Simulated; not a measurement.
The system is GaFe2.

```
CELL_PARAMETERS angstrom
2.65302 0.00000 0.00000
-1.32651 2.29758 0.00000
0.00000 0.00000 6.33909
ATOMIC_POSITIONS crystal
Ga 0.00000 0.00000 0.00000
Fe 0.66667 0.33333 0.33344
Fe 0.33333 0.66667 0.66656
```

The cell comes from a database or a generator and needn't be the stable form of this composition.

| Quantity | Value |
| --- | --- |
| Program | unnamed code |
| Task | single point |
| Functional | PBE |
| Potentials or basis | built-in PAW |
| Cutoff | 420 eV (not typed: the program's choice for these potentials) |
| k mesh | 11 × 11 × 4 |
| Occupations | fermi-dirac, width 0.05 eV |
| Spin | collinear spin, ferromagnetic start |
| Starting moments | [0.0, 3.0, 3.0] μB |

On this cell: pressure -0.6 GPa; largest force 0.016 eV/Å; net moment 4.69 μB per cell; site moments Ga -0.06; Fe +2.43 μB; band gap on the k mesh none (metal or under the smearing width).

The same run follows on a disturbed copy (atoms moved at random, drawn with an rms of 0.05 Å):

```
Ga Fe
1.0
     2.65302    0.00000    0.00000
    -1.32651    2.29758    0.00000
     0.00000    0.00000    6.33909
Ga Fe
1 2
Direct
  0.00767 0.00078 0.00154
  0.68428 0.33584 0.33124
  0.35535 0.67872 0.66247
```

What does the disturbed cell give?

The energy (extrapolated to zero smearing) moves by +1.6 meV/atom; pressure -0.5 GPa; largest force 0.232 eV/Å; net moment 4.69 μB per cell; site moments Ga -0.06; Fe +2.40, +2.45 μB; band gap on the k mesh none (metal or under the smearing width).

Forces in eV/Å, atoms in the order of the input:
```
Ga   0.046  0.026 -0.226
Fe  -0.024 -0.026  0.017
Fe  -0.022  0.000  0.209
```

Stress tensor (GPa, compression positive):
```
-0.60 -0.02 -0.04
-0.02 -0.76  0.42
-0.04  0.42 -0.21
```

Of two timed runs behind this (PBE single point; inputs of 3 atoms), the shorter needed 13 s of wall time and the longer 2.3 min, on 2 threads of Intel Xeon at 2.5 GHz (Skylake/Cascade Lake). Launch command: `dft run input.yaml --threads 2 --pin off --max-ram 5120MiB --backend cpu --events-out ev --progress --plain --runs-dir out`. The hosts were shared, so the times are rough. The program was a development build.
